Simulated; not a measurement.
Debugging an equation of state with a fit of ZnCd2N2, space group C2/m (unnamed code through its Python package).

`eos.py`
```python
"""Bulk modulus of ZnCd2N2 from an E(V) curve."""

import dft as az
from ase.eos import EquationOfState
from ase.units import GPa
import numpy as np

vectors0 = np.array([
    [3.40066, -1.97148, 0.0],
    [3.40066, 1.97148, 0.0],
    [-2.27457, 0.0, 6.5311],
])
sites = [
    ("Zn", [0.5, 0.5, 0.5]),
    ("Cd", [0.27506, 0.27506, 0.82742]),
    ("Cd", [0.72494, 0.72494, 0.17258]),
    ("N", [0.40513, 0.40513, 0.21569]),
    ("N", [0.59487, 0.59487, 0.78431]),
]


def crystal_on(cell):
    crystal = az.Crystal(lattice=az.Lattice.of(cell))
    for symbol, position in sites:
        crystal = crystal.atom(symbol, position)
    return crystal

# uniform scaling of the cell
volumes, energies = [], []
for scale in np.linspace(0.9, 1.1, 9):
    cell = vectors0 * scale ** (1 / 3)
    base = (
        crystal_on(cell).calculation()
        .functional(az.Functional.PBE, dispersion="D3(BJ)")
        .pseudopotentials("paw")
        .basis(420)
        .occupations("fixed")
        .scf(tolerance=1e-07, extra_bands=6)
        .kpoints(6, 6, 3)
    )
    summary = base.run(threads=1, pin="off").report
    volumes.append(abs(np.linalg.det(cell)) / len(sites))
    energies.append(summary["free_energy_ev"] / len(sites))
    print(f"V = {volumes[-1]:8.4f} A^3/atom  F = {energies[-1]:.5f} eV/atom")

eos = EquationOfState(volumes, energies, eos="sj")
v0, e0, bulk = eos.fit()
print(f"V0 = {v0:.4f} A^3/atom, E0 = {e0:.5f} eV/atom, B = {bulk / GPa:.1f} GPa")
eos.plot("eos.png")
```

`python eos.py` gives:
```text
RunWarning: iter 1: σ=0 fill of 31 bands saw a band overlap (occupied 10.7298 eV > unoccupied 10.3852 eV) — on an unconverged iterate often a transient of an unconverged empty band; one that stands at the close is told there (band_overlap_at_count); if the [...]
RunWarning: the bands overlap at the fill by count (31 filled at each k-point of a channel): the highest filled level, 10.800264 eV at k-index 1, stands 0.3446 eV over the lowest empty one, 10.455623 eV at k-index 0, so that a fill of the lowest levels lies [...]
V =  15.7632 A^3/atom  F = -4119.03853 eV/atom
V =  16.2011 A^3/atom  F = -4119.05399 eV/atom
V =  16.6389 A^3/atom  F = -4119.06098 eV/atom
V =  17.0768 A^3/atom  F = -4119.06075 eV/atom
V =  17.5147 A^3/atom  F = -4119.05433 eV/atom
V =  17.9525 A^3/atom  F = -4119.04247 eV/atom
V =  18.3904 A^3/atom  F = -4119.02603 eV/atom
V =  18.8283 A^3/atom  F = -4119.00561 eV/atom
V =  19.2661 A^3/atom  F = -4118.98176 eV/atom
V0 = 16.8413 A^3/atom, E0 = -4119.06172 eV/atom, B = 95.0 GPa
```
(Warnings from the package without file and line, shortened, repeats left out.)

No error stopped it. What is wrong with the input all the same?

The fault: fixed occupations, though the bands overlap at this level of theory. Mended:

```diff
--- before
+++ after
@@ -36,3 +36,3 @@
         .basis(420)
-        .occupations("fixed")
+        .occupations("fermi_dirac", width=0.05)
         .scf(tolerance=1e-07, extra_bands=6)
```

With that change:

Running `python eos.py` prints:
```text
V =  15.7632 A^3/atom  F = -4119.04019 eV/atom
V =  16.2011 A^3/atom  F = -4119.05563 eV/atom
V =  16.6389 A^3/atom  F = -4119.06258 eV/atom
V =  17.0768 A^3/atom  F = -4119.06232 eV/atom
V =  17.5147 A^3/atom  F = -4119.05588 eV/atom
V =  17.9525 A^3/atom  F = -4119.04400 eV/atom
V =  18.3904 A^3/atom  F = -4119.02753 eV/atom
V =  18.8283 A^3/atom  F = -4119.00708 eV/atom
V =  19.2661 A^3/atom  F = -4118.98322 eV/atom
V0 = 16.8395 A^3/atom, E0 = -4119.06331 eV/atom, B = 95.0 GPa
```

What to keep in mind:
- These settings explore the input space; cutoff and mesh may be short of convergence.
- Shape and fractional positions are held along the curve, so the bulk modulus is an upper value where they are free to relax, by a factor of two or more in layered or hydrogen-bonded cells.
- Dispersion corrections can be off by several per cent in the lattices of metals, and by several GPa in the pressure at a fixed cell.
- For a metal this k-point mesh is coarse: on a finer one energies can move by several to tens of meV an atom and pressures by half a GPa or more, differences at one mesh by less.
- Within a few hundredths of an angstrom the cell has the higher group R-3m; the lower one is a small distortion.
- The structure comes from a database of computed cells and needn't be a stable or known phase.
- Run time: 42 s on 1 thread of Arm Neoverse V2, on a shared host, peak memory 0.47 GiB.
